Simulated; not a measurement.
# GeNH₂ (doublet): one geometry, many settings, part 2 of 2

Gaussian basis; the settings change from run to run. Earlier steps stand in the parts before.

### 5 CCSD(T) on UHF/def2-mTZVP

in.yaml reads:

```yaml
crystal:
  periodic: [false, false, false]
  atoms:
    - {symbol: Ge, position_ang: [0.000000, 0.000000, 0.431903]}
    - {symbol: N, position_ang: [0.000000, 0.000000, -1.883353]}
    - {symbol: H, position_ang: [0.000000, 0.830871, -2.477269]}
    - {symbol: H, position_ang: [0.000000, -0.830871, -2.477269]}
basis:
  gaussian: {orbitals: def2-mTZVP, fitting: {mean_field: def2-universal-jkfit}}
magnetization: {spin_polarized: true, initial_magnetization: 1}
correlation: {method: ccsd_t, electrons: valence}
```

Launch:

```
dft run in.yaml --threads 1 --pin off --events-out ev --progress --plain --max-ram 2393MiB
```

Output:

```text
Functional definition: HF
  name "HF"
  cite "Fock, Z. Phys. 61, 126 (1930) doi:10.1007/BF01340294"
  parent pbe
  exchange = exact_x
  correlation = 0
379 factors; integrals over basis functions are off by at most 4.0e-1 eV
mean field evaluation 1: about -57981.4515 eV, gradient 2.8e1 eV
mean field evaluation 2: about -57982.1070 eV, gradient 2.6e1 eV
mean field evaluation 4: about -57985.3165 eV, gradient 8.1e-1 eV
mean field evaluation 8: about -57985.3318 eV, gradient 3.6e-4 eV
mean field evaluation 16: about -57985.3289 eV, gradient 1.5e-1 eV
mean field evaluation 32: about -57984.6554 eV, gradient 3.0e-4 eV
mean field evaluation 64: about -57978.9504 eV, gradient 2.1e1 eV
mean field evaluation 96: about -57985.1162 eV, gradient 1.3e-1 eV
mean field evaluation 128: about -57982.6061 eV, gradient 1.2e0 eV
mean field evaluation 160: about -57985.3075 eV, gradient 8.1e-1 eV
mean field evaluation 192: about -57984.9250 eV, gradient 8.2e-2 eV
mean field evaluation 224: about -57983.5209 eV, gradient 1.5e-1 eV
mean field evaluation 256: about -57982.9826 eV, gradient 1.0e1 eV
mean field evaluation 288: about -57983.9830 eV, gradient 1.2e0 eV
mean field evaluation 320: about -57982.7844 eV, gradient 3.6e0 eV
mean field evaluation 352: about -57982.6341 eV, gradient 1.4e-3 eV
mean field evaluation 384: about -57978.7384 eV, gradient 1.1e1 eV
mean field evaluation 416: about -57985.3219 eV, gradient 2.2e0 eV
mean field evaluation 448: about -57983.5214 eV, gradient 2.9e-4 eV
mean field evaluation 480: about -57982.6052 eV, gradient 8.3e-1 eV
mean field evaluation 512: about -57983.0493 eV, gradient 5.9e-1 eV
mean field evaluation 544: about -57981.1239 eV, gradient 1.3e1 eV
mean field evaluation 576: about -57981.1647 eV, gradient 1.4e-3 eV
mean field evaluation 608: about -57979.7333 eV, gradient 1.4e-3 eV
mean field evaluation 640: about -57979.6469 eV, gradient 6.0e-3 eV
mean field evaluation 672: about -57979.4659 eV, gradient 6.4e0 eV
mean field evaluation 704: about -57985.0885 eV, gradient 5.9e-1 eV
mean field evaluation 736: about -57982.8367 eV, gradient 6.0e-1 eV
mean field evaluation 768: about -57983.1938 eV, gradient 1.5e-3 eV
mean field evaluation 800: about -57983.9197 eV, gradient 1.5e0 eV
mean field evaluation 832: about -57982.1266 eV, gradient 5.1e-1 eV
mean field evaluation 864: about -57981.9296 eV, gradient 3.1e0 eV
mean field evaluation 896: about -57982.4600 eV, gradient 8.9e-2 eV
mean field evaluation 928: about -57985.3318 eV, gradient 3.0e-2 eV
mean field evaluation 960: about -57980.7913 eV, gradient 1.7e1 eV
mean field evaluation 992: about -57985.4755 eV, gradient 2.3e-3 eV
mean field evaluation 1024: about -57985.1113 eV, gradient 2.2e-1 eV
mean field evaluation 1056: about -57983.5214 eV, gradient 6.7e-4 eV
mean field evaluation 1088: about -57980.0731 eV, gradient 5.6e-2 eV
mean field evaluation 1120: about -57982.8421 eV, gradient 3.0e-1 eV
mean field evaluation 1152: about -57983.0651 eV, gradient 1.1e-2 eV
mean field evaluation 1184: about -57981.7961 eV, gradient 5.7e0 eV
mean field evaluation 1216: about -57985.1024 eV, gradient 2.7e-2 eV
mean field evaluation 1248: about -57984.2222 eV, gradient 1.8e0 eV
mean field evaluation 1280: about -57982.4495 eV, gradient 4.6e0 eV
mean field evaluation 1312: about -57982.0628 eV, gradient 1.1e-3 eV
mean field evaluation 1344: about -57983.0530 eV, gradient 1.2e0 eV
mean field evaluation 1376: about -57979.6469 eV, gradient 1.6e-3 eV
mean field -57985.47552587 eV, -2130.9269216086 hartree, gradient 1.3e-6 eV, S^2 1.600276; 32 other end points of the search recorded, 0 dependent functions left out
determinant -57985.47552587 eV, -2130.9269216086 hartree, with singles and doubles -57995.47244442 eV, -2131.2943015894 hartree
determinant -57985.33183769 eV, -2130.9216411654 hartree, with singles and doubles -57995.58639618 eV, -2131.2984892394 hartree
determinant -57985.29720280 eV, -2130.9203683568 hartree, with singles and doubles -57995.55931240 eV, -2131.2974939289 hartree
determinant -57985.11678150 eV, -2130.9137379962 hartree, with singles and doubles -57995.36993290 eV, -2131.2905343604 hartree
determinant -57985.10237451 eV, -2130.9132085491 hartree, with singles and doubles -57995.46180735 eV, -2131.2939106844 hartree
determinant -57984.92556958 eV, -2130.9067110880 hartree, with singles and doubles -57995.04539501 eV, -2131.2786078130 hartree
determinant -57984.65539951 eV, -2130.8967825210 hartree, with singles and doubles -57993.76862166 eV, -2131.2316872577 hartree
determinant -57983.52135928 eV, -2130.8551073110 hartree, with singles and doubles -57993.04493900 eV, -2131.2050924105 hartree
determinant -57983.27382656 eV, -2130.8460106516 hartree, with singles and doubles -57992.92686954 eV, -2131.2007534380 hartree
determinant -57983.19379798 eV, -2130.8430696556 hartree, with singles and doubles -57993.49276778 eV, -2131.2215498147 hartree
determinant -57983.07201159 eV, -2130.8385940883 hartree, with singles and doubles -57992.81561682 eV, -2131.1966649760 hartree
determinant -57983.06509900 eV, -2130.8383400550 hartree, with singles and doubles -57992.32266886 eV, -2131.1785494726 hartree
determinant -57982.99179524 eV, -2130.8356461917 hartree, with singles and doubles -57993.17494510 eV, -2131.2098700466 hartree
determinant -57982.84561670 eV, -2130.8302742292 hartree, with singles and doubles -57992.13581144 eV, -2131.1716825889 hartree
determinant -57982.63409817 eV, -2130.8225010669 hartree, with singles and doubles -57991.97426097 eV, -2131.1657457185 hartree
determinant -57982.53474563 eV, -2130.8188499281 hartree, with singles and doubles -57991.85865304 eV, -2131.1614972058 hartree
determinant -57982.45975489 eV, -2130.8160940696 hartree, with singles and doubles -57992.96008083 eV, -2131.2019739303 hartree
determinant -57982.39363875 eV, -2130.8136643461 hartree, with singles and doubles -57991.72809905 eV, -2131.1566994349 hartree
determinant -57982.18115527 eV, -2130.8058557223 hartree, with singles and doubles -57991.64342843 eV, -2131.1535878470 hartree
determinant -57982.13645290 eV, -2130.8042129405 hartree, with singles and doubles -57991.62494335 eV, -2131.1529085329 hartree
determinant -57982.06279024 eV, -2130.8015058877 hartree, with singles and doubles -57992.24078021 eV, -2131.1755401203 hartree
determinant -57985.47552587 eV, -2130.9269216086 hartree, with singles and doubles -57995.53532249 eV, -2131.2966123158 hartree
determinant -57985.33183769 eV, -2130.9216411654 hartree, with singles and doubles -57995.58900106 eV, -2131.2985849669 hartree
determinant -57985.29720280 eV, -2130.9203683568 hartree, with singles and doubles -57995.57617020 eV, -2131.2981134414 hartree
determinant -57985.11678150 eV, -2130.9137379962 hartree, with singles and doubles -57995.49377522 eV, -2131.2950854817 hartree
determinant -57985.10237451 eV, -2130.9132085491 hartree, with singles and doubles -57995.52316949 eV, -2131.2961657014 hartree
determinant -57984.92556958 eV, -2130.9067110880 hartree, with singles and doubles -57995.04607375 eV, -2131.2786327561 hartree
mean field evaluation 1408: about -57985.3318 eV, gradient 1.6e-6 eV
10 core orbitals not correlated: weight in the atoms' cores, before any rotation towards them, 1.000 or more for the frozen orbitals, at most 0.000 for the correlated occupied ones
reference -57985.33183769 eV, -2130.9216411654 hartree; 11, 10 occupied and 40, 41 virtual orbitals, 379 factors
second order -9.87904073 eV of doubles, -0.00000000 eV of singles
cycle   1  -10.25716007 eV  change    3.3e-6 eV  update   1.2e-6
perturbative correction -0.44298901 eV, -0.0162795458 hartree
Total energy: -57996.03198677 eV, -2131.3148643914 hartree
```

Run time: 82 s. Hardware: 1 thread of Intel Xeon Platinum 8259CL at 2.50GHz, shared host.

From the report: ⟨S²⟩ of the determinant 0.771 (pure doublet: 0.75); correlation -10.7001 eV; T1 0.031; largest double amplitude 0.07.

### 6 CCSD(T) on UHF/6-31G*

Changes to in.yaml since step 5:

```diff
@@ -8,4 +8,5 @@
 basis:
-  gaussian: {orbitals: def2-mTZVP, fitting: {mean_field: def2-universal-jkfit}}
+  gaussian: {orbitals: "6-31G*"}
 magnetization: {spin_polarized: true, initial_magnetization: 1}
-correlation: {method: ccsd_t, electrons: valence}
+correlation: {method: ccsd_t, electrons: outside_noble_gas}
+accuracy: high
```

Launched as before.

Output:

```text
Functional definition: HF
  name "HF"
  cite "Fock, Z. Phys. 61, 126 (1930) doi:10.1007/BF01340294"
  parent pbe
  exchange = exact_x
  correlation = 0
968 factors; integrals over basis functions are off by at most 4.2e-9 eV
mean field evaluation 1: about -57973.7857 eV, gradient 2.5e1 eV
mean field evaluation 2: about -57973.8009 eV, gradient 2.5e1 eV
mean field evaluation 4: about -57976.8972 eV, gradient 2.2e0 eV
mean field evaluation 8: about -57976.9587 eV, gradient 2.6e-1 eV
mean field evaluation 16: about -57976.9659 eV, gradient 5.8e-6 eV
mean field evaluation 32: about -57976.9644 eV, gradient 8.9e-2 eV
mean field evaluation 64: about -57973.4878 eV, gradient 1.8e1 eV
mean field evaluation 96: about -57975.3506 eV, gradient 8.6e-9 eV
mean field evaluation 128: about -57976.5829 eV, gradient 3.6e0 eV
mean field evaluation 160: about -57976.9012 eV, gradient 9.3e-4 eV
mean field evaluation 192: about -57975.3658 eV, gradient 2.5e-1 eV
mean field evaluation 224: about -57976.4648 eV, gradient 6.5e-1 eV
mean field evaluation 256: about -57977.1559 eV, gradient 4.1e0 eV
mean field evaluation 288: about -57976.5300 eV, gradient 2.7e-5 eV
mean field evaluation 320: about -57976.5300 eV, gradient 1.9e-2 eV
mean field evaluation 352: about -57976.5217 eV, gradient 5.0e-1 eV
mean field evaluation 384: about -57976.7840 eV, gradient 2.7e0 eV
mean field evaluation 416: about -57976.9659 eV, gradient 6.1e-3 eV
mean field evaluation 448: about -57975.3431 eV, gradient 5.8e-1 eV
mean field evaluation 480: about -57975.2885 eV, gradient 4.0e0 eV
mean field evaluation 512: about -57975.8365 eV, gradient 8.5e-1 eV
mean field evaluation 544: about -57976.5267 eV, gradient 5.4e-1 eV
mean field evaluation 576: about -57974.6149 eV, gradient 1.8e-4 eV
mean field evaluation 608: about -57974.3706 eV, gradient 1.1e0 eV
mean field evaluation 640: about -57974.2828 eV, gradient 4.9e-1 eV
mean field evaluation 672: about -57973.7209 eV, gradient 1.1e1 eV
mean field evaluation 704: about -57977.2632 eV, gradient 8.8e-2 eV
mean field evaluation 736: about -57974.0108 eV, gradient 2.2e-1 eV
mean field evaluation 768: about -57973.5284 eV, gradient 7.5e0 eV
mean field evaluation 800: about -57976.1881 eV, gradient 2.2e0 eV
mean field evaluation 832: about -57974.6137 eV, gradient 2.0e-1 eV
mean field evaluation 864: about -57974.2859 eV, gradient 7.5e-3 eV
mean field evaluation 896: about -57975.0282 eV, gradient 2.1e-3 eV
mean field evaluation 928: about -57973.9143 eV, gradient 4.9e-4 eV
mean field evaluation 960: about -57972.3714 eV, gradient 8.8e0 eV
mean field evaluation 992: about -57972.3756 eV, gradient 4.7e-1 eV
mean field evaluation 1024: about -57975.2055 eV, gradient 3.2e0 eV
mean field evaluation 1056: about -57976.4545 eV, gradient 8.5e-1 eV
mean field evaluation 1088: about -57974.3885 eV, gradient 5.4e-1 eV
mean field evaluation 1120: about -57974.8182 eV, gradient 4.6e-1 eV
mean field evaluation 1152: about -57976.9659 eV, gradient 5.6e-4 eV
mean field evaluation 1184: about -57975.5102 eV, gradient 3.0e0 eV
mean field evaluation 1216: about -57972.2134 eV, gradient 1.4e1 eV
mean field evaluation 1248: about -57972.8066 eV, gradient 2.0e0 eV
mean field evaluation 1280: about -57973.9072 eV, gradient 5.8e-1 eV
mean field evaluation 1312: about -57973.6872 eV, gradient 5.8e0 eV
mean field evaluation 1344: about -57969.6199 eV, gradient 1.6e1 eV
mean field evaluation 1376: about -57976.5248 eV, gradient 3.4e-1 eV
mean field evaluation 1408: about -57976.8387 eV, gradient 4.4e-1 eV
mean field evaluation 1440: about -57976.6359 eV, gradient 3.4e0 eV
mean field evaluation 1472: about -57974.8286 eV, gradient 1.4e-2 eV
mean field evaluation 1504: about -57975.0276 eV, gradient 3.2e-1 eV
mean field evaluation 1536: about -57975.8761 eV, gradient 8.5e-1 eV
mean field evaluation 1568: about -57976.3758 eV, gradient 1.1e0 eV
mean field evaluation 1600: about -57975.3504 eV, gradient 5.8e-2 eV
mean field evaluation 1632: about -57974.6125 eV, gradient 2.5e-1 eV
mean field evaluation 1664: about -57974.3914 eV, gradient 1.8e-1 eV
mean field evaluation 1696: about -57972.3802 eV, gradient 4.6e-2 eV
mean field evaluation 1728: about -57977.2636 eV, gradient 1.1e-2 eV
mean field evaluation 1760: about -57976.8794 eV, gradient 1.7e-1 eV
mean field -57977.26360820 eV, -2130.6251392004 hartree, gradient 9.5e-8 eV, S^2 1.623307; 30 other end points of the search recorded, 0 dependent functions left out
determinant -57977.26360820 eV, -2130.6251392004 hartree, with singles and doubles -57983.84440376 eV, -2130.8669789769 hartree
determinant -57976.96590533 eV, -2130.6141988220 hartree, with singles and doubles -57983.95571521 eV, -2130.8710695971 hartree
determinant -57976.95519082 eV, -2130.6138050710 hartree, with singles and doubles -57983.94383675 eV, -2130.8706330719 hartree
determinant -57976.90115564 eV, -2130.6118193148 hartree, with singles and doubles -57983.67906832 eV, -2130.8609030114 hartree
determinant -57976.80236339 eV, -2130.6081887666 hartree, with singles and doubles -57983.85835955 eV, -2130.8674918427 hartree
determinant -57976.53004043 eV, -2130.5981810825 hartree, with singles and doubles -57983.34389084 eV, -2130.8485854662 hartree
determinant -57976.47096595 eV, -2130.5960101353 hartree, with singles and doubles -57982.30491610 eV, -2130.8104038488 hartree
determinant -57975.35056239 eV, -2130.5548360637 hartree, with singles and doubles -57981.59730326 eV, -2130.7843995566 hartree
determinant -57975.02822476 eV, -2130.5429903743 hartree, with singles and doubles -57981.30221914 eV, -2130.7735554151 hartree
determinant -57974.82864888 eV, -2130.5356560962 hartree, with singles and doubles -57981.18337353 eV, -2130.7691879196 hartree
determinant -57974.82706890 eV, -2130.5355980329 hartree, with singles and doubles -57980.76233422 eV, -2130.7537150103 hartree
determinant -57974.80113910 eV, -2130.5346451304 hartree, with singles and doubles -57981.90676546 eV, -2130.7957720826 hartree
determinant -57974.61494953 eV, -2130.5278027900 hartree, with singles and doubles -57980.58775864 eV, -2130.7472994762 hartree
determinant -57974.39244012 eV, -2130.5196257199 hartree, with singles and doubles -57980.42145167 eV, -2130.7411878078 hartree
determinant -57974.28591026 eV, -2130.5157108198 hartree, with singles and doubles -57980.30305914 eV, -2130.7368369625 hartree
determinant -57974.12727900 eV, -2130.5098812283 hartree, with singles and doubles -57980.13961229 eV, -2130.7308304016 hartree
determinant -57974.00423210 eV, -2130.5053593381 hartree, with singles and doubles -57981.26435755 eV, -2130.7721640273 hartree
determinant -57973.91430326 eV, -2130.5020545142 hartree, with singles and doubles -57980.06048678 eV, -2130.7279225925 hartree
determinant -57973.87551750 eV, -2130.5006291641 hartree, with singles and doubles -57980.04451030 eV, -2130.7273354680 hartree
determinant -57977.26360820 eV, -2130.6251392004 hartree, with singles and doubles -57983.92782507 eV, -2130.8700446533 hartree
determinant -57976.96590533 eV, -2130.6141988220 hartree, with singles and doubles -57983.95920222 eV, -2130.8711977423 hartree
determinant -57976.95519082 eV, -2130.6138050710 hartree, with singles and doubles -57983.95546569 eV, -2130.8710604273 hartree
determinant -57976.90115564 eV, -2130.6118193148 hartree, with singles and doubles -57983.85799074 eV, -2130.8674782890 hartree
determinant -57976.80236339 eV, -2130.6081887666 hartree, with singles and doubles -57983.90356144 eV, -2130.8691529814 hartree
mean field evaluation 1792: about -57976.9404 eV, gradient 2.1e-1 eV
15 core orbitals not correlated: weight in the atoms' cores, before any rotation towards them, 1.000 or more for the frozen orbitals, at most 0.000 for the correlated occupied ones
reference -57976.96590533 eV, -2130.6141988220 hartree; 6, 5 occupied and 33, 34 virtual orbitals, 968 factors
second order -6.35974742 eV of doubles, -0.00000000 eV of singles
cycle   1  -6.99329485 eV  change    2.0e-6 eV  update   1.7e-6
cycle   2  -6.99329458 eV  change    2.8e-7 eV  update   9.9e-7
cycle   3  -6.99329420 eV  change    3.7e-7 eV  update   5.9e-7
cycle   4  -6.99329458 eV  change   -3.8e-7 eV  update   2.4e-7
cycle   5  -6.99329457 eV  change    1.8e-8 eV  update   1.5e-7
cycle   6  -6.99329453 eV  change    3.8e-8 eV  update   8.3e-8
cycle   7  -6.99329449 eV  change    4.1e-8 eV  update   6.5e-8
cycle   8  -6.99329393 eV  change    5.5e-7 eV  update   1.3e-7
cycle   9  -6.99329400 eV  change   -6.4e-8 eV  update   7.1e-8
cycle  10  -6.99329397 eV  change    3.0e-8 eV  update   4.4e-8
cycle  11  -6.99329394 eV  change    2.4e-8 eV  update   3.4e-8
cycle  12  -6.99329395 eV  change   -4.8e-9 eV  update   1.9e-8
cycle  13  -6.99329395 eV  change  -9.3e-10 eV  update   8.0e-9
cycle  14  -6.99329395 eV  change   1.6e-10 eV  update   3.8e-9
cycle  15  -6.99329395 eV  change   -1.3e-9 eV  update   2.3e-9
cycle  16  -6.99329395 eV  change  -1.9e-10 eV  update   1.4e-9
cycle  17  -6.99329395 eV  change  -4.4e-10 eV  update  6.7e-10
cycle  18  -6.99329395 eV  change  -4.6e-10 eV  update  2.9e-10
perturbative correction -0.30296468 eV, -0.0111337465 hartree
Total energy: -57984.26216396 eV, -2130.8823313810 hartree
```

Wall time 66 s (1 thread of Intel Xeon Platinum 8259CL at 2.50GHz, shared host).

From the report: ⟨S²⟩ of the determinant 0.778 (pure doublet: 0.75); correlation -7.2963 eV; T1 0.048; largest double amplitude 0.09.

### 7 The runs in one table

 † marks a result that the program doubts.

| level | correlated | functions | energy (eV) | time |
| --- | --- | --- | --- | --- |
| NEVPT2(1,3)/cc-pVDZ † | valence | 51 | -57991.1143 | 13 s |
| BCCD(T)/cc-pVDZ (on B3LYP orbitals) | outside noble gas | 51 | -57991.5514 | 8.5 s |
| CCSD on UHF/def2-mTZVP † | valence | 61 | -57995.5890 | 77 s |
| CCSD(T) on UHF/def2-mTZVP | valence | 61 | -57996.0320 | 82 s |
| CCSD(T) on UHF/6-31G* | outside noble gas | 54 | -57984.2622 | 66 s |

### 8 Outcome

This closing draws on all 2 parts.

| quantity | value |
| --- | --- |
| runs | 5 |
| quickest | BCCD(T)/cc-pVDZ (on B3LYP orbitals), 8.5 s |
| slowest | CCSD(T) on UHF/def2-mTZVP, 82 s |

In words: Total energies in different bases, with other cores or another treatment of relativity can't be set against each other. CCSD(T) on UHF/def2-mTZVP took 10 times as long as BCCD(T)/cc-pVDZ (on B3LYP orbitals); the jobs differ in more than the method.
